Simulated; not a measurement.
# Se: a listed cell, distorted in several ways

A set of self-consistent runs on Se under random distortions, swapped elements, distortions that keep the symmetry, to map its energy surface near the listed cell.

Method: DFT PBE, scalar-relativistic, plane waves, PAW.

**1. Starting point**

It takes space group Fd-3m (No. 227, cubic). The conventional cell has a = 6.251 Å, b = 6.251 Å, c = 6.251 Å, α = 90.00°, β = 90.00°, γ = 90.00°. Se (site symmetry -43m) has 4 Se at 2.71 Å as nearest neighbours.

Coordinates:

```
Se
1.0
     0.00000    3.12557    3.12557
     3.12557    0.00000    3.12557
     3.12557    3.12557    0.00000
Se
2
Cartesian
  3.1256 3.1256 3.1256
  4.6883 4.6883 4.6883
```

The structure comes from the Materials Project (structure only).

**2. A random distortion, cell strained**

The change: strain xx, yy, zz, yz, xz, xy = +0.6, +1.0, -0.7, +0.7, +0.5, +0.4 %; atoms moved by 0.25 Å root mean square, at most 0.25 Å.

Contents of input.yaml:

```yaml
crystal:
  lattice:
    - [0.0272861962, 3.1805765416, 3.1267542853]
    - [3.15866632, 0.0353189022, 3.1187215792]
    - [3.1571347924, 3.1710123079, 0.0368504299]
  atoms:
    - { symbol: Se, position: [0.534185802, 0.5069107471, 0.5260176829] }
    - { symbol: Se, position: [0.715814198, 0.7430892529, 0.7239823171] }
basis:
  ecutwfc: 420
kpoints:
  mp_grid: { grid: [10, 10, 10] }
hamiltonian:
  xc: pbe
scf:
  occupations: { method: gaussian, width: 0.1 }
output:
  forces: true
  stress: true
  eigenvalues: true
  populations: true
```

Started as:

```bash
> dft run input.yaml --threads 1 --pin off --max-ram 1331MiB --backend cpu --events-out ev --progress --plain --runs-dir out
```

Log:

```text
Warning: RAYON_NUM_THREADS=1 ignored (pool sized by the plan → 1); use --threads N
Engine: dft, x86_64-unknown-linux-gnu
Pseudopotentials: kind: paw
Pseudopotential: Se, paw, valence charge 16, recommended cutoff 420 eV (normal), Se.paw
Functional definition: PBE
  parameter kappa = 0.804
  parameter beta = 0.06672455060314922
  exchange = pbe_x(kappa = kappa, mu = beta*pi^2/3)
  correlation = pbe_c(beta = beta)
Crystal: 2 atoms, lattice volume = 61.646 Å³
Basis set: ecut = 420 eV, 1237 PW (Γ), exchange–correlation on 60×60×60 points (8 copies of the dense FFT grid, shifted against one another)
Bands: 20, of which v1, the nominal top of the filled ones, is band 16 counted from 1 (15 counted from 0)
Symmetry: 2 space group operations
Space group: P-1 (ITA 2), of the structure as read, at distance tolerance 4.0e-5 Å
k-points: 504 of 1000
Non-local potential: Se, projectors of the file, l = 0: 2, l = 1: 2, l = 2: 3, l = 3: 1
PAW form: soft (Blöchl's): semilocal exchange-correlation on the pseudo side does not see the compensation charge
PAW one-centre angular grid: Se, 590 points (default); XC on 64 Gauss nodes
Initial density: superposition of atomic densities (neutral atoms: chi_scale 0, normalization atom), corrected by the library's trained network
Initial wavefunctions: pseudopotential atomic-orbital guess
Functional: x = pbe(κ = 0.804, μ = 0.2195149727645171), c = pbe(β = 0.06672455060314922)
SCF iter   1: F=—  HF=-10937.622561 eV  |F-HF|=—  |Δ(HF+E_count)|=         —  Δρ=1.80e-3  dr2=2.17e-3  ethr=1.77e-3  ⟨swp⟩=5.2  Hψ=47133  notcnv=0
preconditioner: auto → none  [metal: Δε(μ)=0.027 eV  Ē_g=10.702 eV  σ=0.100 eV  W_gap=0.15  n_scr=14 (ndim 8)  ℏωp=16.4 eV  f_vac=0.212  D(μ)=0.79/eV (n_scr^D=0)  sad-step TF]
SCF iter   2: F=—  HF=-10937.622780 eV  |F-HF|=—  |Δ(HF+E_count)|=   2.19e-4  Δρ=1.16e-3  dr2=1.07e-3  ethr=6.78e-6  ⟨swp⟩=1.1  Hψ=14181  notcnv=0
SCF iter   3: F=—  HF=-10937.623210 eV  |F-HF|=—  |Δ(HF+E_count)|=   4.30e-4  Δρ=2.62e-4  dr2=6.71e-5  ethr=3.34e-6  ⟨swp⟩=2.0  Hψ=13115  notcnv=0
SCF iter   4: F=—  HF=-10937.623190 eV  |F-HF|=—  |Δ(HF+E_count)|=   1.99e-5  Δρ=8.45e-5  dr2=5.43e-6  ethr=2.10e-7  ⟨swp⟩=2.0  Hψ=18155  notcnv=0
SCF iter   5: F=—  HF=-10937.623198 eV  |F-HF|=—  |Δ(HF+E_count)|=   7.55e-6  Δρ=2.51e-5  dr2=4.74e-7  ethr=1.70e-8  ⟨swp⟩=2.3  Hψ=14665  notcnv=0
SCF iter   6: F=—  HF=-10937.623198 eV  |F-HF|=—  |Δ(HF+E_count)|=   8.25e-8  Δρ=1.28e-5  dr2=1.80e-7  ethr=3.13e-10  ⟨swp⟩=5.7  Hψ=47798  notcnv=0
SCF iter   7: F=-10937.623198 eV  HF=-10937.623198 eV  |F-HF|=1.77e-9  |Δ(HF+E_count)|=   4.65e-8  Δρ=2.57e-6  dr2=3.56e-9  ethr=3.13e-10  ⟨swp⟩=5.1  Hψ=42699  notcnv=0
SCF 1 converged in 7 iterations: F = -10937.623198 eV  dr2 = 3.56e-9
SCF converged after 7 iterations
Free energy (F): -10937.623198 eV
Harris-Foulkes:  -10937.623198 eV  (|F-HF|=1.77e-9)
Internal energy: -10937.619211 eV  (E = F + TS)
E sigma→0 (E₀):  -10937.621205 eV
Entropy (-TS):   -0.003987 eV (-1.993 meV/atom)
Fermi energy:    5.684354 eV
--- Per-component energies (eV) ---
  E_band       = -858.865867
  E_kinetic    = 234.317350
  E_local      = -5504.364634  (includes V_loc(G=0)·N_el)
  E_nonlocal   = -1188.842947
  E_hartree    = 2679.468286
  E_xc         = -206.983109
  E_vxc        = -194.280745  (∫ρ·V_xc dr)
  E_paw        = -3823.758621  (= ΣΔE_a)
  E_vpaw       = 435.366749  (= ΣTr[D̂ρ^β])
  E_aug_tail   = -0.001183  (compensation charges beyond the density's cutoff)
  E_ewald      = -3127.454354
  E_smearing   = -0.003987  (= −TS)
  E_closure    = 0.000000  (closes the sum)
  Σ components = -10937.623198   (vs F -10937.623198, Δ=0.00e0)
--- Forces (eV/Å), atoms counted from 1 ---
  atom   1  Se     0.17337114    -0.14927474     0.06216844
  atom   2  Se    -0.17337114     0.14927474    -0.06216844
  max |Σ_I F_I| component: 0.00e0 eV/Å
--- Stress (GPa, compression-positive) ---
        3.200682       0.401792       0.451936
        0.401793       3.451344       0.361342
        0.451936       0.361342       3.149462
  P = ⅓ Tr σ = 3.2672 GPa (32.672 kbar)
--- Band table (eV; the first three rows and the last of 504) ---
  k-point 0: bands = ["-42.6647", "-42.5803", "-42.5689", "-42.5513", "-42.5390", "-42.5296", "-42.4570", "-42.4549", "-42.4506", "-42.4491", "-9.8972", "-3.9350", "0.4458", "3.5335", "3.8378", "4.1687", "4.1993", "7.5109", "10.2482", "13.8183"]
  k-point 1: bands = ["-42.6648", "-42.5805", "-42.5690", "-42.5511", "-42.5389", "-42.5295", "-42.4569", "-42.4550", "-42.4506", "-42.4490", "-9.8502", "-4.0602", "0.4520", "3.1243", "3.7538", "4.0856", "4.7471", "7.6270", "10.5580", "13.5661"]
  k-point 2: bands = ["-42.6650", "-42.5811", "-42.5692", "-42.5506", "-42.5387", "-42.5292", "-42.4567", "-42.4552", "-42.4508", "-42.4488", "-9.7202", "-4.3838", "0.4628", "2.5167", "3.4858", "4.2525", "5.4500", "7.9232", "11.2627", "13.2728"]
  k-point 503: bands = ["-42.6679", "-42.5911", "-42.5698", "-42.5389", "-42.5362", "-42.5295", "-42.4547", "-42.4535", "-42.4518", "-42.4515", "-8.3211", "-7.3270", "1.8322", "2.3128", "2.5939", "6.2850", "7.0748", "9.3123", "10.6682", "13.0840"]
--- Löwdin populations: 2 sites ---
  site symbol       q [e]
     0     Se     15.9526
     1     Se     15.9526
  spilling = 0.002963 (of n_electrons = 32.000000)
```

Run time: 89 s. Hardware: 1 thread of an x86-64 CPU, shared host; peak memory 0.69 GiB.

By site:

```csv
atom,Löwdin electrons
Se1,15.95
Se2,15.95
```

**3. One element swapped, cell strained: Se → S, first probe**

The change: S takes all sites of Se, and lengths are scaled by 0.925 as a first guess of the size; strain xx, yy, zz, yz, xz, xy = -2.8, -2.8, -2.8, +0.0, +0.0, +0.0 %.

Contents of input.yaml:

```yaml
crystal:
  lattice:
    - [0.0, 2.8105727525, 2.8105727525]
    - [2.8105727525, 0.0, 2.8105727525]
    - [2.8105727525, 2.8105727525, 0.0]
  atoms:
    - { symbol: S, position: [0.5, 0.5, 0.5] }
    - { symbol: S, position: [0.75, 0.75, 0.75] }
basis:
  ecutwfc: 420
kpoints:
  mp_grid: { grid: [6, 6, 6] }
hamiltonian:
  xc: pbe
scf:
  occupations: { method: gaussian, width: 0.1 }
output:
  forces: true
  stress: true
  eigenvalues: true
```

Started as:

```bash
> dft run input.yaml --threads 1 --pin off --max-ram 1331MiB --backend cpu --events-out ev --progress --plain --runs-dir out
```

Log:

```text
[... 29 lines left out ...]
SCF 1 converged in 6 iterations: F = -1802.116327 eV  dr2 = 1.43e-12
SCF converged after 6 iterations
Free energy (F): -1802.116327 eV
Harris-Foulkes:  -1802.116327 eV  (|F-HF|=5.23e-12)
Internal energy: -1802.108062 eV  (E = F + TS)
E sigma→0 (E₀):  -1802.112195 eV
Entropy (-TS):   -0.008265 eV (-4.133 meV/atom)
Fermi energy:    5.482449 eV
--- Per-component energies (eV) ---
  E_band       = -17.172636
  E_kinetic    = 208.011242
  E_local      = -258.705866  (includes V_loc(G=0)·N_el)
  E_nonlocal   = 59.690428
  E_hartree    = 77.473078
  E_xc         = -191.548381
  E_vxc        = -171.304511  (∫ρ·V_xc dr)
  E_paw        = -1200.253068  (= ΣΔE_a)
  E_vpaw       = -9.810088  (= ΣTr[D̂ρ^β])
  E_aug_tail   = 0.000003  (compensation charges beyond the density's cutoff)
  E_ewald      = -496.775498
  E_smearing   = -0.008265  (= −TS)
  E_closure    = -0.000000  (closes the sum)
  Σ components = -1802.116327   (vs F -1802.116327, Δ=0.00e0)
--- Forces (eV/Å), atoms counted from 1 ---
  atom   1  S      0.00000000     0.00000000     0.00000000
  atom   2  S     -0.00000000    -0.00000000    -0.00000000
  max |Σ_I F_I| component: 1.85e-16 eV/Å
--- Stress (GPa, compression-positive) ---
        4.014152      -0.000000      -0.000000
       -0.000000       4.014152      -0.000000
       -0.000000       0.000000       4.014152
  P = ⅓ Tr σ = 4.0142 GPa (40.142 kbar)
--- Band table (eV; the first three rows and the last of 16) ---
  k-point 0: bands = ["-10.9339", "-3.2329", "1.3171", "1.3171", "1.3171", "4.4298", "4.4298", "4.4298", "11.1619", "13.0360"]
  k-point 1: bands = ["-10.6870", "-4.1084", "1.0496", "1.0496", "1.4178", "4.8410", "4.8410", "5.0097", "12.0063", "12.5985"]
  k-point 2: bands = ["-10.0402", "-5.6754", "0.6470", "0.6470", "1.2043", "5.4607", "5.4607", "6.7046", "12.7887", "12.8295"]
  k-point 15: bands = ["-8.1236", "-8.1236", "-0.7198", "-0.7198", "4.2068", "4.2068", "7.4037", "7.4037", "11.8609", "11.8609"]
```

Run time: 2 s. Hardware: 1 thread of an x86-64 CPU, shared host; peak memory 0.28 GiB.

**4. One element swapped, cell strained: Se → S**

input.yaml, as its differences from that of step 3:

```diff
@@ -11,3 +11,3 @@
 kpoints:
-  mp_grid: { grid: [6, 6, 6] }
+  mp_grid: { grid: [14, 14, 14] }
 hamiltonian:
```

Started as:

```bash
> dft run input.yaml --threads 1 --pin off --max-ram 1331MiB --backend cpu --events-out ev --progress --plain --runs-dir out
```

Log:

```text
Warning: RAYON_NUM_THREADS=1 ignored (pool sized by the plan → 1); use --threads N
[... 2 set-up lines as earlier in the session ...]
Pseudopotential: S, paw, valence charge 6, recommended cutoff 420 eV (normal), S.paw
[... 5 set-up lines as earlier in the session ...]
Crystal: 2 atoms, lattice volume = 44.403 Å³
Basis set: ecut = 420 eV, 893 PW (Γ), exchange–correlation on 54×54×54 points (8 copies of the dense FFT grid, shifted against one another)
Bands: 10, of which v1, the nominal top of the filled ones, is band 6 counted from 1 (5 counted from 0)
Symmetry: 48 space group operations
Space group: Fd-3m (ITA 227), of the structure as read, at distance tolerance 3.5e-5 Å
k-points: 104 of 2744
Non-local potential: S, projectors of the file, l = 0: 2, l = 1: 2, l = 2: 2
[... 1 set-up line as earlier in the session ...]
PAW one-centre angular grid: S, 110 points (default); XC on 64 Gauss nodes
[... 3 set-up lines as earlier in the session ...]
SCF iter   1: F=—  HF=-1802.098075 eV  |F-HF|=—  |Δ(HF+E_count)|=         —  Δρ=2.52e-3  dr2=1.70e-3  ethr=1.77e-3  ⟨swp⟩=6.8  Hψ=7408  notcnv=0
preconditioner: auto → none  [metal: Δε(μ)=0.018 eV  Ē_g=10.884 eV  σ=0.100 eV  W_gap=0.10  n_scr=8 (ndim 8)  ℏωp=19.3 eV  f_vac=0.000  D(μ)=2.22/eV (n_scr^D=14)  sad-step TF]
SCF iter   2: F=—  HF=-1802.098943 eV  |F-HF|=—  |Δ(HF+E_count)|=   8.68e-4  Δρ=1.50e-3  dr2=7.54e-4  ethr=1.42e-5  ⟨swp⟩=1.9  Hψ=2299  notcnv=0
SCF iter   3: F=—  HF=-1802.099899 eV  |F-HF|=—  |Δ(HF+E_count)|=   9.56e-4  Δρ=1.94e-4  dr2=1.25e-5  ethr=6.28e-6  ⟨swp⟩=2.1  Hψ=1626  notcnv=0
SCF iter   4: F=—  HF=-1802.099961 eV  |F-HF|=—  |Δ(HF+E_count)|=   6.16e-5  Δρ=3.24e-5  dr2=5.37e-7  ethr=1.04e-7  ⟨swp⟩=2.0  Hψ=1624  notcnv=0
iter 5 did not close the SCF: its close was put off for the readings that it lacked (scf_convergence_deferred on its scf_iter line)
SCF iter   5: F=-1802.099963 eV  HF=-1802.099963 eV  |F-HF|=1.16e-8  |Δ(HF+E_count)|=   2.25e-6  Δρ=5.64e-6  dr2=7.56e-9  ethr=4.47e-9  ⟨swp⟩=2.0  Hψ=1696  notcnv=0
SCF iter   6: F=-1802.099963 eV  HF=-1802.099963 eV  |F-HF|=9.50e-11  |Δ(HF+E_count)|=   1.43e-8  Δρ=2.75e-7  dr2=1.41e-11  ethr=6.30e-11  ⟨swp⟩=1.9  Hψ=3457  notcnv=0
SCF 1 converged in 6 iterations: F = -1802.099963 eV  dr2 = 1.41e-11
SCF converged after 6 iterations
Free energy (F): -1802.099963 eV
Harris-Foulkes:  -1802.099963 eV  (|F-HF|=9.50e-11)
Internal energy: -1802.088837 eV  (E = F + TS)
E sigma→0 (E₀):  -1802.094400 eV
Entropy (-TS):   -0.011126 eV (-5.563 meV/atom)
Fermi energy:    5.511668 eV
--- Per-component energies (eV) ---
  E_band       = -17.074697
  E_kinetic    = 208.109373
  E_local      = -258.890308  (includes V_loc(G=0)·N_el)
  E_nonlocal   = 59.757174
  E_hartree    = 77.556378
  E_xc         = -191.588132
  E_vxc        = -171.351140  (∫ρ·V_xc dr)
  E_paw        = -1200.257827  (= ΣΔE_a)
  E_vpaw       = -9.812545  (= ΣTr[D̂ρ^β])
  E_aug_tail   = 0.000003  (compensation charges beyond the density's cutoff)
  E_ewald      = -496.775498
  E_smearing   = -0.011126  (= −TS)
  E_closure    = 0.000000  (closes the sum)
  Σ components = -1802.099963   (vs F -1802.099963, Δ=0.00e0)
--- Forces (eV/Å), atoms counted from 1 ---
  atom   1  S      0.00000000     0.00000000     0.00000000
  atom   2  S     -0.00000000    -0.00000000    -0.00000000
  max |Σ_I F_I| component: 7.40e-17 eV/Å
--- Stress (GPa, compression-positive) ---
        4.550280      -0.000000       0.000000
       -0.000000       4.550280      -0.000000
       -0.000000       0.000000       4.550280
  P = ⅓ Tr σ = 4.5503 GPa (45.503 kbar)
--- Band table (eV; the first three rows and the last of 104) ---
  k-point 0: bands = ["-10.9271", "-3.2239", "1.3239", "1.3239", "1.3239", "4.4356", "4.4356", "4.4356", "11.1641", "13.0395"]
  k-point 1: bands = ["-10.8809", "-3.4100", "1.2654", "1.2654", "1.3680", "4.5239", "4.5239", "4.5307", "11.3466", "12.9068"]
  k-point 2: bands = ["-10.7445", "-3.8958", "1.1166", "1.1166", "1.4232", "4.7528", "4.7528", "4.8518", "11.8203", "12.6656"]
  k-point 103: bands = ["-8.1131", "-8.1131", "-0.7738", "-0.7738", "4.4960", "4.4960", "7.1445", "7.1445", "11.7715", "11.7715"]
```

Run time: 7.5 s. Hardware: 1 thread of an x86-64 CPU, shared host; peak memory 0.34 GiB.

**5. A distortion that keeps the symmetry**

What differs from the listed cell: strain xx, yy, zz, yz, xz, xy = +3.1, +3.1, +3.1, +0.0, +0.0, +0.0 %.

Contents of input.yaml:

```yaml
crystal:
  lattice:
    - [0.0, 3.2209901174, 3.2209901174]
    - [3.2209901174, 0.0, 3.2209901174]
    - [3.2209901174, 3.2209901174, 0.0]
  atoms:
    - { symbol: Se, position: [0.5, 0.5, 0.5] }
    - { symbol: Se, position: [0.75, 0.75, 0.75] }
basis:
  ecutwfc: 420
kpoints:
  mp_grid: { grid: [12, 12, 12] }
hamiltonian:
  xc: pbe
scf:
  occupations: { method: gaussian, width: 0.1 }
output:
  forces: true
  stress: true
  eigenvalues: true
  write_density: true
  write_potential: true
  elf: true
  volumetric_format: npy
```

Started as:

```bash
> dft run input.yaml --threads 1 --pin off --max-ram 1331MiB --backend cpu --events-out ev --progress --plain --runs-dir out
```

Log:

```text
Warning: RAYON_NUM_THREADS=1 ignored (pool sized by the plan → 1); use --threads N
[... 8 set-up lines as earlier in the session ...]
Crystal: 2 atoms, lattice volume = 66.834 Å³
Basis set: ecut = 420 eV, 1291 PW (Γ), exchange–correlation on 64×64×64 points (8 copies of the dense FFT grid, shifted against one another)
Bands: 20, of which v1, the nominal top of the filled ones, is band 16 counted from 1 (15 counted from 0)
[... 1 set-up line as earlier in the session ...]
Space group: Fd-3m (ITA 227), of the structure as read, at distance tolerance 4.1e-5 Å
k-points: 72 of 1728
[... 6 set-up lines as earlier in the session ...]
SCF iter   1: F=—  HF=-10937.125945 eV  |F-HF|=—  |Δ(HF+E_count)|=         —  Δρ=1.07e-3  dr2=6.50e-4  ethr=1.77e-3  ⟨swp⟩=5.2  Hψ=6381  notcnv=0
preconditioner: auto → LDOS  [metal: Δε(μ)=0.031 eV  Ē_g=9.929 eV  σ=0.100 eV  W_gap=0.17  n_scr=14 (ndim 8)  ℏωp=15.7 eV  f_vac=0.219  D(μ)=1.67/eV (n_scr^D=14)  β→1.0]
SCF iter   2: F=—  HF=-10937.126193 eV  |F-HF|=—  |Δ(HF+E_count)|=   2.48e-4  Δρ=2.68e-4  dr2=3.19e-5  ethr=2.03e-6  ⟨swp⟩=2.1  Hψ=3430  notcnv=0
SCF iter   3: F=—  HF=-10937.126180 eV  |F-HF|=—  |Δ(HF+E_count)|=   1.31e-5  Δρ=7.59e-5  dr2=1.86e-6  ethr=9.98e-8  ⟨swp⟩=2.0  Hψ=2606  notcnv=0
SCF iter   4: F=—  HF=-10937.126174 eV  |F-HF|=—  |Δ(HF+E_count)|=   6.46e-6  Δρ=2.31e-5  dr2=2.05e-7  ethr=5.81e-9  ⟨swp⟩=2.0  Hψ=2617  notcnv=0
iter 5 did not close the SCF: its close was put off for the readings that it lacked (scf_convergence_deferred on its scf_iter line)
SCF iter   5: F=-10937.126174 eV  HF=-10937.126174 eV  |F-HF|=6.86e-9  |Δ(HF+E_count)|=   4.21e-7  Δρ=4.35e-6  dr2=1.25e-8  ethr=6.40e-10  ⟨swp⟩=2.0  Hψ=2606  notcnv=0
SCF iter   6: F=-10937.126174 eV  HF=-10937.126174 eV  |F-HF|=5.64e-11  |Δ(HF+E_count)|=   1.02e-8  Δρ=3.68e-7  dr2=8.37e-11  ethr=3.92e-11  ⟨swp⟩=4.8  Hψ=8113  notcnv=0
SCF 1 converged in 6 iterations: F = -10937.126174 eV  dr2 = 8.37e-11
SCF converged after 6 iterations
Free energy (F): -10937.126174 eV
Harris-Foulkes:  -10937.126174 eV  (|F-HF|=5.64e-11)
Internal energy: -10937.117839 eV  (E = F + TS)
E sigma→0 (E₀):  -10937.122007 eV
Entropy (-TS):   -0.008335 eV (-4.168 meV/atom)
Fermi energy:    5.000226 eV
--- Per-component energies (eV) ---
  E_band       = -883.678083
  E_kinetic    = 230.533640
  E_local      = -5566.471057  (includes V_loc(G=0)·N_el)
  E_nonlocal   = -1188.511252
  E_hartree    = 2699.059475
  E_xc         = -205.129566
  E_vxc        = -191.789916  (∫ρ·V_xc dr)
  E_paw        = -3824.098033  (= ΣΔE_a)
  E_vpaw       = 434.442465  (= ΣTr[D̂ρ^β])
  E_aug_tail   = -0.001147  (compensation charges beyond the density's cutoff)
  E_ewald      = -3082.499898
  E_smearing   = -0.008335  (= −TS)
  E_closure    = 0.000000  (closes the sum)
  Σ components = -10937.126174   (vs F -10937.126174, Δ=0.00e0)
--- Forces (eV/Å), atoms counted from 1 ---
  atom   1  Se    -0.00000000     0.00000000     0.00000000
  atom   2  Se    -0.00000000     0.00000000     0.00000000
  max |Σ_I F_I| component: 1.85e-17 eV/Å
--- Stress (GPa, compression-positive) ---
       -1.783821       0.000000      -0.000000
       -0.000000      -1.783821      -0.000000
        0.000000       0.000000      -1.783821
  P = ⅓ Tr σ = -1.7838 GPa (-17.838 kbar)
--- Band table (eV; the first three rows and the last of 72) ---
  k-point 0: bands = ["-43.4328", "-43.4328", "-43.4328", "-43.4291", "-43.4291", "-43.4196", "-43.4196", "-43.4168", "-43.4168", "-43.4168", "-9.8930", "-5.3804", "1.8082", "1.8082", "1.8082", "4.3372", "4.3372", "4.3372", "9.4467", "12.7702"]
  k-point 1: bands = ["-43.4329", "-43.4329", "-43.4327", "-43.4289", "-43.4289", "-43.4198", "-43.4198", "-43.4169", "-43.4166", "-43.4166", "-9.8513", "-5.4757", "1.7489", "1.7489", "1.7747", "4.4119", "4.4247", "4.4247", "9.6615", "12.5685"]
  k-point 2: bands = ["-43.4332", "-43.4332", "-43.4324", "-43.4285", "-43.4285", "-43.4203", "-43.4203", "-43.4172", "-43.4163", "-43.4163", "-9.7297", "-5.7381", "1.6042", "1.6042", "1.6637", "4.6438", "4.6438", "4.6718", "10.2074", "12.2816"]
  k-point 71: bands = ["-43.4352", "-43.4352", "-43.4261", "-43.4261", "-43.4244", "-43.4244", "-43.4230", "-43.4230", "-43.4143", "-43.4143", "-8.0606", "-8.0606", "0.2548", "0.2548", "3.8404", "3.8404", "6.4083", "6.4083", "11.0159", "11.0159"]
```

Wall time 16 s (1 thread of an x86-64 CPU, shared host); peak memory 0.38 GiB.

The maps below are laid out on this run's own conventional cell (a, b, c = 6.442, 6.442, 6.442 Å).

Density in a lattice plane of the grid's cell (edges 6.44 and 6.44 Å, at 0.000 of the third edge), which holds Se.

Ten even steps from '0' (0.01 e/Å³) to '9' (39.56 e/Å³):
```
000000000002420000000000
000000000000000000000000
000000000000000000000000
000000000000000000000000
000000000000000000000000
000000000000000000000000
000000000000000000000000
000000000000000000000000
420000000000000000000002
961000000000000000000016
420000000000000000000002
000000000000000000000000
000000000000000000000000
000000000000000000000000
000000000000000000000000
000000000000000000000000
000000000000000000000000
000000000000000000000000
000000000002420000000000
000000000016961000000000
```
Columns run along the first of these edges and rows up along the second, over one cell in 24 and 20 even steps from the bottom left corner. Atoms in the plane (fractional): Se at (0.00, 0.50), Se at (0.50, 0.00).

ELF in the same plane.

Values, 12 rows by 12 columns:
```
0.01 0.02 0.06 0.18 0.61 0.77 0.64 0.77 0.61 0.18 0.06 0.02
0.04 0.06 0.14 0.18 0.30 0.61 0.72 0.61 0.29 0.18 0.14 0.06
0.26 0.18 0.18 0.26 0.18 0.18 0.26 0.18 0.18 0.26 0.18 0.18
0.72 0.61 0.30 0.18 0.14 0.06 0.04 0.06 0.14 0.18 0.29 0.61
0.64 0.77 0.61 0.18 0.06 0.02 0.01 0.02 0.06 0.18 0.61 0.77
0.13 0.64 0.72 0.26 0.04 0.01 0.01 0.01 0.04 0.26 0.72 0.64
0.64 0.77 0.61 0.18 0.06 0.02 0.01 0.02 0.06 0.18 0.61 0.77
0.72 0.61 0.29 0.18 0.14 0.06 0.04 0.06 0.14 0.18 0.30 0.61
0.26 0.18 0.18 0.26 0.18 0.18 0.26 0.18 0.18 0.26 0.18 0.18
0.04 0.06 0.14 0.18 0.29 0.61 0.72 0.61 0.30 0.18 0.14 0.06
0.01 0.02 0.06 0.18 0.61 0.77 0.64 0.77 0.61 0.18 0.06 0.02
0.01 0.01 0.04 0.26 0.72 0.64 0.13 0.64 0.72 0.26 0.04 0.01
```
Columns run along the first of these edges and rows up along the second, over one cell in 12 and 12 even steps from the bottom left corner. Atoms in the plane (fractional): Se at (0.00, 0.50), Se at (0.50, 0.00).

Both are smooth fields of the valence electrons: close to the nuclei they are not physical.

Outside the cores ELF peaks at 0.79 in the shell around Se, 0.8 Å from Se.

(Continued in part 2 of 2.)
